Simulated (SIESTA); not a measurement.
## TiAs under changes of volume

One of the cells (18.017 Å³/atom); the others are scaled copies at fixed shape and fractional positions:

```xyz
4
Lattice="3.7046 0.0000 0.0000 -1.8523 3.2082 0.0000 0.0000 0.0000 6.0636" Properties=species:S:1:pos:R:3 pbc="T T T"
As    0.0000    2.1388    1.5159
As    1.8523    1.0694    4.5477
Ti    0.0000    0.0000    0.0000
Ti    0.0000    0.0000    3.0318
```

The cell is a database's computed one.

| Property | Result |
| --- | --- |
| Program | SIESTA 5.4.2 |
| Functional | PBE |
| Potentials or basis | PseudoDojo 0.4 standard (PBE files) |
| Basis | DZP (energy shift 0.002 Ry) |
| Grid cutoff | 800 Ry |
| Energy shift | 0.002 Ry |
| k mesh | 8 × 8 × 5 |
| Occupations | fermi-dirac, width 0.05 eV |
| Spin | no spin polarisation |

```tsv
volume (Å³/atom)	energy over the lowest point (meV/atom)	pressure (GPa)
16.603	62.18	13.1
16.957	?	?
17.310	18.87	6.8
18.017	1.13	1.7
18.370	0.00	-0.5
18.723	3.59	-2.6
```

What does the run at 16.957 Å³/atom give?

Energy over the lowest point 36.99 meV/atom; pressure 9.8 GPa.

Worked out: A Birch-Murnaghan fit of order 3 (a polynomial in V^(-2/3)) to the other rows has its minimum at 18.27 Å³/atom with B0 = V·E''(V) = 109 GPa and B' = 4.8 at fixed shape and positions, which overstates the stiffness. It gives 36.95 meV/atom at 16.957 Å³/atom, against the run's 36.99, and -dE/dV = 9.7 GPa, against 9.8.

Energies are extrapolated to zero smearing.

Caveats: semicore shells carry a single zeta, which can move pressures by several GPa and volumes by a few percent; the basis of atomic orbitals isn't converged, which shifts pressures, moduli and gaps.

Timing: 6 timed runs behind this (PBE single point; inputs of 4 atoms) needed 2 to 2.1 min of wall time each (median 2 min), on one thread of Arm Neoverse V2. Launch command of the longest: `siesta TiAs.fdf > TiAs.out 2>&1`. The hosts were shared with other jobs.
